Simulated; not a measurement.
# Cl2FH2HfN: reading failed and doubtful runs

3 inputs were typed for Cl2FH2HfN. Each is run as it stands; the log then has to tell whether the result can be used.

Program: an electronic-structure code, Gaussian basis. Level of theory: the settings change from run to run. These are calculated values, not measurements.

## 1. The relaxed structure

The geometry comes from an earlier relaxation with PBE0-D4 in a triple-zeta def2 set; it is a stationary point, not always the lowest conformer. Hf takes a core potential in def2 sets; no spin-orbit term is included.

SMILES `[NH2][Hf]([F])([Cl])[Cl]`, 7 atoms, charge 0, spin multiplicity 1.

Atoms are counted from 1 here; the program's logs count them from 0.

Bond lengths: N1–Hf2 2.001 Å, N1–H6 1.011 Å, N1–H7 1.011 Å, Hf2–F3 1.892 Å, Hf2–Cl4 2.349 Å, Hf2–Cl5 2.349 Å. Angles: Hf2–N1–H6 125.8°, Hf2–N1–H7 125.2°, H6–N1–H7 109.0°, N1–Hf2–F3 105.6°, N1–Hf2–Cl4 109.0°, N1–Hf2–Cl5 109.0°, F3–Hf2–Cl4 111.9°, F3–Hf2–Cl5 111.9°, Cl4–Hf2–Cl5 109.3°.

## 2. Try 1

The input, in.yaml:

```yaml
crystal:
  periodic: [false, false, false]
  atoms:
    - {symbol: N, position_ang: [-0.113441, 1.251052, 0.058827]}
    - {symbol: Hf, position_ang: [-0.009344, -0.742334, -0.076959]}
    - {symbol: F, position_ang: [-1.688510, -1.294630, -0.750222]}
    - {symbol: Cl, position_ang: [0.418086, -1.633134, 2.054159]}
    - {symbol: Cl, position_ang: [1.747659, -1.320651, -1.524853]}
    - {symbol: h, position_ang: [0.623128, 1.860586, 0.388062]}
    - {symbol: H, position_ang: [-0.916279, 1.811111, -0.194614]}
basis:
  gaussian: {orbitals: def2-mTZVP}
hamiltonian: {xc: {name: revPBE}}
accuracy: high
output: {forces: true}
```

On the command line:

```bash
> dft run in.yaml --threads 4 --pin off --events-out ev --progress --plain --max-ram 10444MiB
```

The log of the run:

```text
Error: YAML parse error: error: line 9 column 16: `h` is not an element symbol (H … Og, case-exact)
  --> <input>:9:16
   |
 7 |     - {symbol: Cl, position_ang: [0.418086, -1.633134, 2.054159]}
 8 |     - {symbol: Cl, position_ang: [1.747659, -1.320651, -1.524853]}
 9 |     - {symbol: h, position_ang: [0.623128, 1.860586, 0.388062]}
   |                ^ `h` is not an element symbol (H … Og, case-exact)
10 |     - {symbol: H, position_ang: [-0.916279, 1.811111, -0.194614]}
11 | basis:
   |
```

Wall time 0.05 s (4 threads of Intel Xeon Platinum 8259CL at 2.50GHz, shared host).

**Diagnosis.** The program refused the input. An element symbol is wrong. To mend it, correct the symbol.

## 3. Try 2

The input, in.yaml:

```yaml
crystal:
  periodic: [true, true, true]
  atoms:
    - {symbol: N, position_ang: [-0.113441, 1.251052, 0.058827]}
    - {symbol: Hf, position_ang: [-0.009344, -0.742334, -0.076959]}
    - {symbol: F, position_ang: [-1.688510, -1.294630, -0.750222]}
    - {symbol: Cl, position_ang: [0.418086, -1.633134, 2.054159]}
    - {symbol: Cl, position_ang: [1.747659, -1.320651, -1.524853]}
    - {symbol: H, position_ang: [0.623128, 1.860586, 0.388062]}
    - {symbol: H, position_ang: [-0.916279, 1.811111, -0.194614]}
basis:
  gaussian: {orbitals: def2-TZVPP}
hamiltonian: {xc: {name: r2SCAN50}, dispersion: d3bj}
output: {forces: true}
```

Same command.

The log of the run:

```text
Error: YAML parse error: error: line 2 column 3: crystal: missing field `lattice` (a structure is typed as `lattice` and `atoms`, a molecule's as `atoms` in Å alone, or read from a run's directory, `checkpoint`)
 --> <input>:2:3
  |
1 | crystal:
2 |   periodic: [true, true, true]
  |   ^ crystal: missing field `lattice` (a structure is typed as `lattice` and `atoms`, a molecule's as `atoms` in Å alone, or read from a run's directory, `checkpoint`)
3 |   atoms:
4 |     - {symbol: N, position_ang: [-0.113441, 1.251052, 0.058827]}
  |
```

It took 0.05 s on 4 threads of Intel Xeon Platinum 8259CL at 2.50GHz, shared host.

What is wrong: Refused before any calculation. The molecule is marked periodic without a cell. Cure: set periodic to false, or give a lattice.

## 4. Try 3

The input, in.yaml:

```yaml
crystal:
  periodic: [false, false, false]
  atoms:
    - {symbol: N, position_ang: [0.112207, 1.038511, 0.172420]}
    - {symbol: Hf, position_ang: [0.267992, -0.528636, 0.009584]}
    - {symbol: F, position_ang: [-1.228220, -1.013662, -0.572112]}
    - {symbol: Cl, position_ang: [0.169455, -1.225950, 1.279480]}
    - {symbol: Cl, position_ang: [1.075216, -0.943993, -1.086953]}
    - {symbol: H, position_ang: [0.543212, 1.226097, 0.155383]}
    - {symbol: H, position_ang: [-0.455556, 0.841007, -0.174908]}
basis:
  gaussian: {orbitals: def2-SVPD, final_grid: {core_spheres: 20, valence_spheres: 16, degree: 47}, point_charges: [{charge: 2.00, position_ang: [5.012, -0.148, -0.075]}]}
magnetization: {spin_polarized: true, initial_magnetization: 0}
hamiltonian: {xc: {name: wB97}}
output: {forces: true}
```

Same command.

The log of the run:

```text
Functional definition: wB97
  name "wB97"
  cite "Chai & Head-Gordon, J. Chem. Phys. 128, 084106 (2008) doi:10.1063/1.2834918"
  cite "Becke, J. Chem. Phys. 107, 8554 (1997) doi:10.1063/1.475007"
  parameter omega = 0.4/bohr
  parameter cx1 = 1.13116
  parameter cx2 = -2.74915
  parameter cx3 = 12.0900
  parameter cx4 = -5.71642
  parameter css1 = -2.55352
  parameter css2 = 11.8926
  parameter css3 = -26.9452
  parameter css4 = 17.0927
  parameter cos1 = 3.99051
  parameter cos2 = -17.0066
  parameter cos3 = 1.07292
  parameter cos4 = 8.88211
  # The coefficients of nought are those of the uniform gas.
  exchange = spin_sum(e_x_unif_sr(omega)*poly(b97_u_x, 1, cx1, cx2, cx3, cx4)) + exact_x_lr(omega)
  correlation = spin_sum(e_c_pw_same_spin*poly(b97_u_same, 1, css1, css2, css3, css4))
      + integral(e_c_pw_opposite_spin*poly(b97_u_opposite, 1, cos1, cos2, cos3, cos4))
1360 factors; their error is unknown
544 factors; integrals over basis functions are off by at most 2.8e-5 eV
mean field evaluation 1: about -30474.0304 eV, gradient 6.2e1 eV
mean field evaluation 2: about -30437.2334 eV, gradient 9.6e1 eV
mean field evaluation 4: about -30488.3825 eV, gradient 8.6e0 eV
mean field evaluation 8: about -30489.3193 eV, gradient 7.1e-1 eV
mean field evaluation 16: about -30489.2769 eV, gradient 3.9e-2 eV
mean field evaluation 32: about -30489.9270 eV, gradient 2.2e-1 eV
mean field -30489.96445798 eV, -1120.4855269905 hartree, gradient 1.3e-5 eV, S^2 0.988064; 1 other end points of the search recorded, 0 dependent functions left out
the calculation of the forces begins
reference -30489.96444780 eV, -1120.4855266164 hartree; 32, 32 occupied and 116, 116 virtual orbitals, 1360 factors
Total energy: -30489.96444780 eV, -1120.4855266164 hartree
Atom 0 at     0.112207     1.038511     0.172420 Å, force  -155.360434   -54.102767    31.791133 eV/Å
Atom 1 at     0.267992    -0.528636     0.009584 Å, force   -40.910002    51.660459     1.585710 eV/Å
Atom 2 at    -1.228220    -1.013662    -0.572112 Å, force   -11.175489    -3.281592    -4.709780 eV/Å
Atom 3 at     0.169455    -1.225950     1.279480 Å, force    -5.728751   -46.258089    86.933425 eV/Å
Atom 4 at     1.075216    -0.943993    -1.086953 Å, force    64.419558   -30.528933   -84.941443 eV/Å
Atom 5 at     0.543212     1.226097     0.155383 Å, force   189.160179    87.771764    -8.608680 eV/Å
Atom 6 at    -0.455556     0.841007    -0.174908 Å, force   -37.302580    -4.826104   -21.952774 eV/Å
Dipole moment:    -2.671266    -0.261122     0.220963 e Å
```

Run time: 15 s. Hardware: 4 threads of Intel Xeon Platinum 8259CL at 2.50GHz, shared host; peak memory 0.64 GiB.

**Diagnosis.** The run converged, but a converged run isn't a right one. The geometry is squeezed well below its size. The shortest distance is 0.47 Å (N1–H6), against 1.01 Å in the relaxed molecule. Its coordinates are also moved off the relaxed structure. Its energy is no property of the relaxed molecule. To mend it, use the relaxed coordinates, and remove the point charge.

## 5. Summary

```
try                level      ended                                           cause    time
  1    revPBE/def2-mTZVP    refused                      an element symbol is wrong  0.05 s
  2  r2SCAN50/def2-TZVPP    refused  the molecule is marked periodic without a cell  0.05 s
  3       wB97/def2-SVPD  converged    the geometry is squeezed well below its size    15 s
```

2 refused, 1 converged. A refusal costs next to no computing time. The dangerous case is the input that converges on a wrong geometry, charge, spin, basis or grid: often only a look at the input shows it.
